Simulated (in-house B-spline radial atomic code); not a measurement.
# U⁴⁺: excited configurations

Wanted: excitation energies of U⁴⁺ as differences of total energies (ΔSCF).

Method: Dirac-Hartree-Fock, average of configuration, Fermi nucleus, basis-set limit. Code: in-house B-spline radial atomic code version 1.

**1. The system**

| Quantity | Value |
| --- | --- |
| element | uranium (Z = 92) |
| charge | +4 |
| electrons | 88 |
| configuration | [Rn] 5f2 |
| Hamiltonian | Dirac-Coulomb |
| nucleus | Fermi, rms radius 5.857 fm |

The outer shells:

[Rn] 5f2
```
[Rn] core
5f [↑ ][↑ ][  ][  ][  ][  ][  ]
```

The boxes draw the filling by Hund's rule, which heavy ions in jj coupling don't follow; these runs average over all states of the configuration.

Settings of the run:

```ini
Z = 92
electrons = 88.0
configuration = [Rn] 5f2
hamiltonian = dirac
method = hf
spin_polarised = False
nucleus = fermi
rms_radius = 5.8571
mass_number = 238
atomic_mass = 238.050786936
speed_of_light = 137.035999084
```

This reference run was done before. Its total energy is -28049.884650 hartree, and its levels are (the highest eight at most):

```
orbital  occupation  energy (eV)  <r> (bohr)
  5p3/2           4      -258.51      0.7731
  5d3/2           4      -156.21      0.8664
  5d5/2           6      -147.74      0.8935
  6s1/2           2      -94.291       1.467
  6p1/2           2      -71.816       1.602
  6p3/2           4      -61.132       1.788
  5f5/2    0.857143      -46.506       1.299
  5f7/2     1.14286      -45.670       1.323
```

**2. Run with [Xe] 4f14 5d9 5f2 6s2 6p6 7d1**

Settings: those of step 1 with these lines changed.

```diff
@@ -2,3 +2,3 @@
 electrons = 88.0
-configuration = [Rn] 5f2
+configuration = [Xe] 4f14 5d9 5f2 6s2 6p6 7d1
 hamiltonian = dirac
```

Results of the run (chosen fields of its result record, rounded):

```text
status: converged
iterations: 10
energy [hartree]: {"total": -28045.1919985, "kinetic": 34275.2924968, "nuclear": -72150.1990425, "coulomb": 10292.1553287, "exact_exchange": -462.440781509}
breit [hartree]: {"gaunt": 42.02281, "retardation": -4.43089, "frequency_dependence": -1.004383}
qed [hartree]: {"self_energy": 33.87984, "uehling": -8.440079, "wichmann_kroll": 0.4496169}
total_with_corrections [hartree]: -27982.678279
orbitals [hartree, bohr; first row names the columns]:
  - ["name", "occ", "eps", "<r>"]
  - ["1s1/2", 2.0, -4281.1306, 0.013658]
  - ["2s1/2", 2.0, -808.19279, 0.056529]
  - ["2p1/2", 2.0, -778.42894, 0.045833]
  - ["2p3/2", 4.0, -637.6272, 0.056021]
  - ["3s1/2", 2.0, -208.65244, 0.14704]
  - ["3p1/2", 2.0, -195.1489, 0.13828]
  - ["3p3/2", 4.0, -162.36971, 0.15653]
  - ["3d3/2", 4.0, -141.06543, 0.13521]
  - ["3d5/2", 6.0, -134.46558, 0.14061]
  - ["4s1/2", 2.0, -56.349825, 0.31978]
  - ["4p1/2", 2.0, -50.220111, 0.31834]
  - ["4p3/2", 4.0, -41.564853, 0.35333]
  - ["4d3/2", 4.0, -31.751005, 0.35079]
  - ["4d5/2", 6.0, -30.147373, 0.36152]
  - ["5s1/2", 2.0, -14.544362, 0.66911]
  - ["5p1/2", 2.0, -12.051104, 0.69567]
  - ["5p3/2", 4.0, -9.9891989, 0.76886]
  - ["4f5/2", 6.0, -17.224251, 0.35107]
  - ["4f7/2", 8.0, -16.811942, 0.35636]
  - ["5d3/2", 3.6, -6.2388178, 0.85754]
  - ["5d5/2", 5.4, -5.9222354, 0.8835]
  - ["5f5/2", 0.85714, -2.1078027, 1.2248]
  - ["5f7/2", 1.1429, -2.0717882, 1.2444]
  - ["6s1/2", 2.0, -3.8199162, 1.4342]
  - ["6p1/2", 2.0, -2.9616779, 1.5544]
  - ["6p3/2", 4.0, -2.5357969, 1.7237]
  - ["7d3/2", 0.4, -0.73727997, 4.677]
  - ["7d5/2", 0.6, -0.72566804, 4.7615]
sum_r [bohr^k]: {"-1": 784.3902, "1": 47.9915, "2": 69.05396}
energy_minus_base [hartree]: 4.69265113
energy_minus_base_with_corrections [hartree]: 4.69296746
```

Wall time 2.3 s (1 thread, shared host).

energy_minus_base is the energy less that of the reference run.

Radial density 4πr²n(r) and radial functions P(r) = rR(r):

```
r (bohr)      4πr²n    5d5/2    5f7/2    7d5/2
 0.00187      49.58   0.0001   0.0000   0.0000
 0.00302      81.80   0.0003   0.0000   0.0001
 0.00488      118.6   0.0013   0.0000   0.0002
 0.00787      141.7   0.0049   0.0000   0.0009
  0.0127      134.3   0.0170   0.0003   0.0032
  0.0205      126.9   0.0548   0.0015   0.0103
  0.0331      165.9   0.1530   0.0077   0.0287
  0.0534      166.0   0.3367   0.0338   0.0629
  0.0862      149.7   0.4821   0.1197   0.0895
   0.139      160.7   0.1917   0.3065   0.0335
   0.224      107.9  -0.5440   0.4787  -0.1031
   0.362      103.9  -0.4323   0.2560  -0.0670
   0.585      40.99   0.8527  -0.4623   0.1700
   0.943      22.66   1.1549  -0.9652   0.0728
    1.52      9.791   0.3972  -0.7402  -0.3019
    2.46      1.586   0.0366  -0.2555  -0.1321
    3.97     0.2765   0.0007  -0.0293   0.5023
    6.40     0.1300   0.0000  -0.0005   0.3666
    10.3  0.0009009   0.0000   0.0000   0.0313
    16.7  1.241e-08   0.0000   0.0000   0.0001
```

On the record's full grid the radial density has clear maxima near r = 0.0079, 0.042, 0.11, 0.28, 5.0 bohr.

X-ray form factor of the spherical density:

```csv
sinθ/λ (1/Å),f (electrons)
0,88.000
0.1,84.006
0.2,76.603
0.3,68.371
0.4,61.203
0.6,50.316
0.8,41.968
1,35.468
1.4,26.155
1.8,19.882
2.5,14.341
4,8.818
6,5.134
```

**3. Configuration [Xe] 4f14 5d10 5f2 6s2 6p5 10f1**

Settings: those of step 2 with these lines changed.

```diff
@@ -2,3 +2,3 @@
 electrons = 88.0
-configuration = [Xe] 4f14 5d9 5f2 6s2 6p6 7d1
+configuration = [Xe] 4f14 5d10 5f2 6s2 6p5 10f1
 hamiltonian = dirac
```

Main fields:

```text
status: converged
iterations: 10
energy [hartree]: {"total": -28047.7150405, "kinetic": 34276.869101, "nuclear": -72162.8903211, "coulomb": 10301.5612327, "exact_exchange": -463.255053093}
breit [hartree]: {"gaunt": 42.02067, "retardation": -4.430654, "frequency_dependence": -1.003937}
qed [hartree]: {"self_energy": 33.8775, "uehling": -8.439659, "wichmann_kroll": 0.449593}
total_with_corrections [hartree]: -27985.2047251
orbitals [hartree, bohr; first row names the columns]:
  - ["name", "occ", "eps", "<r>"]
  - ["1s1/2", 2.0, -4280.9802, 0.013658]
  - ["2s1/2", 2.0, -808.02768, 0.056529]
  - ["2p1/2", 2.0, -778.26486, 0.045833]
  - ["2p3/2", 4.0, -637.46226, 0.056021]
  - ["3s1/2", 2.0, -208.49918, 0.14705]
  - ["3p1/2", 2.0, -194.99403, 0.13828]
  - ["3p3/2", 4.0, -162.21727, 0.15654]
  - ["3d3/2", 4.0, -140.91242, 0.13521]
  - ["3d5/2", 6.0, -134.31312, 0.14061]
  - ["4s1/2", 2.0, -56.211458, 0.31982]
  - ["4p1/2", 2.0, -50.082365, 0.31839]
  - ["4p3/2", 4.0, -41.428866, 0.35342]
  - ["4d3/2", 4.0, -31.620894, 0.35052]
  - ["4d5/2", 6.0, -30.01778, 0.36123]
  - ["5s1/2", 2.0, -14.467531, 0.67134]
  - ["5p1/2", 2.0, -11.994512, 0.69927]
  - ["5p3/2", 4.0, -9.9536823, 0.77385]
  - ["4f5/2", 6.0, -17.090866, 0.35133]
  - ["4f7/2", 8.0, -16.678837, 0.35663]
  - ["5d3/2", 4.0, -6.1932677, 0.86435]
  - ["5d5/2", 6.0, -5.882054, 0.89138]
  - ["5f5/2", 0.85714, -2.1433974, 1.2623]
  - ["5f7/2", 1.1429, -2.111975, 1.2829]
  - ["6s1/2", 2.0, -3.8448306, 1.4491]
  - ["6p1/2", 1.6667, -3.0365902, 1.5753]
  - ["6p3/2", 3.3333, -2.6312779, 1.7472]
  - ["10f5/2", 0.42857, -0.18467978, 19.178]
  - ["10f7/2", 0.57143, -0.18429467, 19.223]
sum_r [bohr^k]: {"-1": 784.5282, "1": 62.00009, "2": 456.936}
energy_minus_base [hartree]: 2.16960911
energy_minus_base_with_corrections [hartree]: 2.16652138
```

Wall time 4.2 s (1 thread, shared host).

**4. Configuration [Xe] 4f14 5d9 5f2 6s2 6p6 9s1**

Settings: those of step 3 with these lines changed.

```diff
@@ -2,3 +2,3 @@
 electrons = 88.0
-configuration = [Xe] 4f14 5d10 5f2 6s2 6p5 10f1
+configuration = [Xe] 4f14 5d9 5f2 6s2 6p6 9s1
 hamiltonian = dirac
```

Main fields:

```text
status: converged
iterations: 10
energy [hartree]: {"total": -28044.9256917, "kinetic": 34275.1202007, "nuclear": -72141.5068395, "coulomb": 10283.8796662, "exact_exchange": -462.418719099}
breit [hartree]: {"gaunt": 42.02293, "retardation": -4.430889, "frequency_dependence": -1.004383}
qed [hartree]: {"self_energy": 33.88024, "uehling": -8.440179, "wichmann_kroll": 0.4496219}
total_with_corrections [hartree]: -27982.4115499
orbitals [hartree, bohr; first row names the columns]:
  - ["name", "occ", "eps", "<r>"]
  - ["1s1/2", 2.0, -4281.2267, 0.013658]
  - ["2s1/2", 2.0, -808.28974, 0.056529]
  - ["2p1/2", 2.0, -778.52569, 0.045833]
  - ["2p3/2", 4.0, -637.724, 0.056021]
  - ["3s1/2", 2.0, -208.74891, 0.14704]
  - ["3p1/2", 2.0, -195.24527, 0.13828]
  - ["3p3/2", 4.0, -162.46597, 0.15653]
  - ["3d3/2", 4.0, -141.16173, 0.13521]
  - ["3d5/2", 6.0, -134.56186, 0.14061]
  - ["4s1/2", 2.0, -56.445793, 0.31977]
  - ["4p1/2", 2.0, -50.31582, 0.31834]
  - ["4p3/2", 4.0, -41.660508, 0.35333]
  - ["4d3/2", 4.0, -31.846457, 0.35079]
  - ["4d5/2", 6.0, -30.242803, 0.36152]
  - ["5s1/2", 2.0, -14.63925, 0.66907]
  - ["5p1/2", 2.0, -12.145382, 0.69566]
  - ["5p3/2", 4.0, -10.083354, 0.76884]
  - ["4f5/2", 6.0, -17.319817, 0.35106]
  - ["4f7/2", 8.0, -16.907497, 0.35635]
  - ["5d3/2", 3.6, -6.332507, 0.85751]
  - ["5d5/2", 5.4, -6.0158616, 0.88346]
  - ["5f5/2", 0.85714, -2.2003034, 1.2229]
  - ["5f7/2", 1.1429, -2.1641959, 1.2423]
  - ["6s1/2", 2.0, -3.9115553, 1.4327]
  - ["6p1/2", 2.0, -3.0507643, 1.553]
  - ["6p3/2", 4.0, -2.6235553, 1.7219]
  - ["9s1/2", 1.0, -0.46379794, 8.1733]
sum_r [bohr^k]: {"-1": 784.2958, "1": 51.41891, "2": 118.2946}
energy_minus_base [hartree]: 4.95895797
energy_minus_base_with_corrections [hartree]: 4.95969651
```

It took 2.1 s on 1 thread, shared host.

**5. Run with [Xe] 4f14 5d9 5f2 6s2 6p6 10s1**

Settings: those of step 4 with these lines changed.

```diff
@@ -2,3 +2,3 @@
 electrons = 88.0
-configuration = [Xe] 4f14 5d9 5f2 6s2 6p6 9s1
+configuration = [Xe] 4f14 5d9 5f2 6s2 6p6 10s1
 hamiltonian = dirac
```

Main fields:

```text
status: converged
iterations: 10
energy [hartree]: {"total": -28044.7869901, "kinetic": 34274.954306, "nuclear": -72137.6351864, "coulomb": 10280.3086736, "exact_exchange": -462.414783279}
breit [hartree]: {"gaunt": 42.02286, "retardation": -4.430882, "frequency_dependence": -1.004388}
qed [hartree]: {"self_energy": 33.88012, "uehling": -8.440147, "wichmann_kroll": 0.4496203}
total_with_corrections [hartree]: -27982.2730119
orbitals [hartree, bohr; first row names the columns]:
  - ["name", "occ", "eps", "<r>"]
  - ["1s1/2", 2.0, -4281.2683, 0.013658]
  - ["2s1/2", 2.0, -808.33113, 0.056529]
  - ["2p1/2", 2.0, -778.56715, 0.045833]
  - ["2p3/2", 4.0, -637.76544, 0.056021]
  - ["3s1/2", 2.0, -208.79017, 0.14704]
  - ["3p1/2", 2.0, -195.28659, 0.13828]
  - ["3p3/2", 4.0, -162.50728, 0.15653]
  - ["3d3/2", 4.0, -141.20307, 0.13521]
  - ["3d5/2", 6.0, -134.60319, 0.14061]
  - ["4s1/2", 2.0, -56.486921, 0.31978]
  - ["4p1/2", 2.0, -50.357034, 0.31834]
  - ["4p3/2", 4.0, -41.701703, 0.35333]
  - ["4d3/2", 4.0, -31.887663, 0.35079]
  - ["4d5/2", 6.0, -30.284004, 0.36152]
  - ["5s1/2", 2.0, -14.680039, 0.66907]
  - ["5p1/2", 2.0, -12.186294, 0.69565]
  - ["5p3/2", 4.0, -10.124194, 0.76882]
  - ["4f5/2", 6.0, -17.361026, 0.35106]
  - ["4f7/2", 8.0, -16.948704, 0.35635]
  - ["5d3/2", 3.6, -6.3732638, 0.85747]
  - ["5d5/2", 5.4, -6.0565897, 0.88342]
  - ["5f5/2", 0.85714, -2.240691, 1.2224]
  - ["5f7/2", 1.1429, -2.2045553, 1.2418]
  - ["6s1/2", 2.0, -3.9511907, 1.4326]
  - ["6p1/2", 2.0, -3.0904622, 1.5525]
  - ["6p3/2", 4.0, -2.6629049, 1.7211]
  - ["10s1/2", 1.0, -0.32506317, 11.61]
sum_r [bohr^k]: {"-1": 784.2537, "1": 54.84944, "2": 193.8688}
energy_minus_base [hartree]: 5.0976595
energy_minus_base_with_corrections [hartree]: 5.09823458
```

It took 2.2 s on 1 thread, shared host.

**6. [Xe] 4f14 5d10 5f2 6s2 6p5 6d1**

Settings: those of step 5 with these lines changed.

```diff
@@ -2,3 +2,3 @@
 electrons = 88.0
-configuration = [Xe] 4f14 5d9 5f2 6s2 6p6 10s1
+configuration = [Xe] 4f14 5d10 5f2 6s2 6p5 6d1
 hamiltonian = dirac
```

Main fields:

```text
status: converged
iterations: 10
energy [hartree]: {"total": -28048.90014, "kinetic": 34277.9336661, "nuclear": -72196.0564084, "coulomb": 10332.6190828, "exact_exchange": -463.396480578}
breit [hartree]: {"gaunt": 42.02065, "retardation": -4.430678, "frequency_dependence": -1.003885}
qed [hartree]: {"self_energy": 33.87709, "uehling": -8.439572, "wichmann_kroll": 0.4495884}
total_with_corrections [hartree]: -27986.3901502
orbitals [hartree, bohr; first row names the columns]:
  - ["name", "occ", "eps", "<r>"]
  - ["1s1/2", 2.0, -4280.6177, 0.013658]
  - ["2s1/2", 2.0, -807.66377, 0.056529]
  - ["2p1/2", 2.0, -777.90106, 0.045833]
  - ["2p3/2", 4.0, -637.09843, 0.056021]
  - ["3s1/2", 2.0, -208.13775, 0.14705]
  - ["3p1/2", 2.0, -194.63243, 0.13828]
  - ["3p3/2", 4.0, -161.85603, 0.15654]
  - ["3d3/2", 4.0, -140.55098, 0.13521]
  - ["3d5/2", 6.0, -133.95177, 0.14061]
  - ["4s1/2", 2.0, -55.851993, 0.31982]
  - ["4p1/2", 2.0, -49.723138, 0.3184]
  - ["4p3/2", 4.0, -41.06977, 0.35342]
  - ["4d3/2", 4.0, -31.26254, 0.35053]
  - ["4d5/2", 6.0, -29.659467, 0.36123]
  - ["5s1/2", 2.0, -14.112723, 0.67144]
  - ["5p1/2", 2.0, -11.640816, 0.69932]
  - ["5p3/2", 4.0, -9.6003828, 0.7739]
  - ["4f5/2", 6.0, -16.732039, 0.35136]
  - ["4f7/2", 8.0, -16.320027, 0.35666]
  - ["5d3/2", 4.0, -5.8417018, 0.86461]
  - ["5d5/2", 6.0, -5.530668, 0.89172]
  - ["5f5/2", 0.85714, -1.7978471, 1.2814]
  - ["5f7/2", 1.1429, -1.7668527, 1.3034]
  - ["6s1/2", 2.0, -3.5064813, 1.4587]
  - ["6p1/2", 1.6667, -2.7110857, 1.5921]
  - ["6p3/2", 3.3333, -2.3167509, 1.7726]
  - ["6d3/2", 0.4, -1.3958154, 2.3122]
  - ["6d5/2", 0.6, -1.3650366, 2.3785]
sum_r [bohr^k]: {"-1": 784.8887, "1": 45.32405, "2": 49.89161}
energy_minus_base [hartree]: 0.984509586
energy_minus_base_with_corrections [hartree]: 0.981096237
```

Wall time 2 s (1 thread, shared host).

**7. Run with [Xe] 4f14 5d10 5f2 6s2 6p5 7f1**

Settings: those of step 6 with these lines changed.

```diff
@@ -2,3 +2,3 @@
 electrons = 88.0
-configuration = [Xe] 4f14 5d10 5f2 6s2 6p5 6d1
+configuration = [Xe] 4f14 5d10 5f2 6s2 6p5 7f1
 hamiltonian = dirac
```

Main fields:

```text
status: converged
iterations: 10
energy [hartree]: {"total": -28047.990721, "kinetic": 34277.1260125, "nuclear": -72172.5936068, "coulomb": 10310.7404579, "exact_exchange": -463.263584534}
breit [hartree]: {"gaunt": 42.02052, "retardation": -4.430634, "frequency_dependence": -1.00393}
qed [hartree]: {"self_energy": 33.87746, "uehling": -8.439651, "wichmann_kroll": 0.4495926}
total_with_corrections [hartree]: -27985.4805654
orbitals [hartree, bohr; first row names the columns]:
  - ["name", "occ", "eps", "<r>"]
  - ["1s1/2", 2.0, -4280.8746, 0.013658]
  - ["2s1/2", 2.0, -807.92155, 0.056529]
  - ["2p1/2", 2.0, -778.15884, 0.045833]
  - ["2p3/2", 4.0, -637.35613, 0.056021]
  - ["3s1/2", 2.0, -208.39263, 0.14705]
  - ["3p1/2", 2.0, -194.88751, 0.13828]
  - ["3p3/2", 4.0, -162.11075, 0.15654]
  - ["3d3/2", 4.0, -140.80595, 0.13521]
  - ["3d5/2", 6.0, -134.20664, 0.14061]
  - ["4s1/2", 2.0, -56.105194, 0.31982]
  - ["4p1/2", 2.0, -49.976119, 0.31839]
  - ["4p3/2", 4.0, -41.322691, 0.35342]
  - ["4d3/2", 4.0, -31.51475, 0.35052]
  - ["4d5/2", 6.0, -29.911652, 0.36123]
  - ["5s1/2", 2.0, -14.362049, 0.67137]
  - ["5p1/2", 2.0, -11.88923, 0.69931]
  - ["5p3/2", 4.0, -9.8487081, 0.77391]
  - ["4f5/2", 6.0, -16.984775, 0.35133]
  - ["4f7/2", 8.0, -16.572758, 0.35663]
  - ["5d3/2", 4.0, -6.0888992, 0.86447]
  - ["5d5/2", 6.0, -5.7777985, 0.89152]
  - ["5f5/2", 0.85714, -2.0414278, 1.2586]
  - ["5f7/2", 1.1429, -2.0100588, 1.279]
  - ["6s1/2", 2.0, -3.7424686, 1.4499]
  - ["6p1/2", 1.6667, -2.9349824, 1.5766]
  - ["6p3/2", 3.3333, -2.53056, 1.7493]
  - ["7f5/2", 0.42857, -0.46181183, 7.0279]
  - ["7f7/2", 0.57143, -0.46041035, 7.0559]
sum_r [bohr^k]: {"-1": 784.6336, "1": 49.84484, "2": 98.75719}
energy_minus_base [hartree]: 1.89392867
energy_minus_base_with_corrections [hartree]: 1.890681
```

Run time: 2.3 s. Hardware: 1 thread, shared host.

**8. All configurations in order**

| net move | configuration | energy above the reference (eV) | with Breit, QED, recoil (eV) | largest <r> (bohr) |
| --- | --- | --- | --- | --- |
| 6p → 6d | [Xe] 4f14 5d10 5f2 6s2 6p5 6d1 | 26.790 | 26.697 | 2.38 |
| 6p → 7f | [Xe] 4f14 5d10 5f2 6s2 6p5 7f1 | 51.536 | 51.448 | 7.06 |
| 6p → 10f | [Xe] 4f14 5d10 5f2 6s2 6p5 10f1 | 59.038 | 58.954 | 19.2 |
| 5d → 7d | [Xe] 4f14 5d9 5f2 6s2 6p6 7d1 | 127.69 | 127.70 | 4.76 |
| 5d → 9s | [Xe] 4f14 5d9 5f2 6s2 6p6 9s1 | 134.94 | 134.96 | 8.17 |
| 5d → 10s | [Xe] 4f14 5d9 5f2 6s2 6p6 10s1 | 138.71 | 138.73 | 11.6 |

Quantum defects of the promoted electron, δ = n − ζ/√(−2ε) with ζ = 5 and ε its orbital energy in hartree:

| promotion | δ |
| --- | --- |
| 6p → 7f | 1.793 |
| 6p → 10f | 1.768 |
| 5d → 7d | 2.863 |
| 5d → 9s | 3.809 |
| 5d → 10s | 3.799 |

**Reading.** The energies run from 26.790 eV (6p → 6d) to 138.71 eV (5d → 10s). Koopmans' estimate of the ionisation threshold is 45.670 eV; 5 configurations exceed it by over 2 % and could autoionise. Of those tabulated, the defect is largest for 9s (3.81) and least for 10f (1.77): low angular momentum penetrates the core, high angular momentum stays outside it. Two partly filled shells share a symmetry and can mix in the average, which may lower the energy, for: 6p → 7f; 6p → 10f; 5d → 7d. These are averages over configurations, without correlation, not spectroscopic levels.
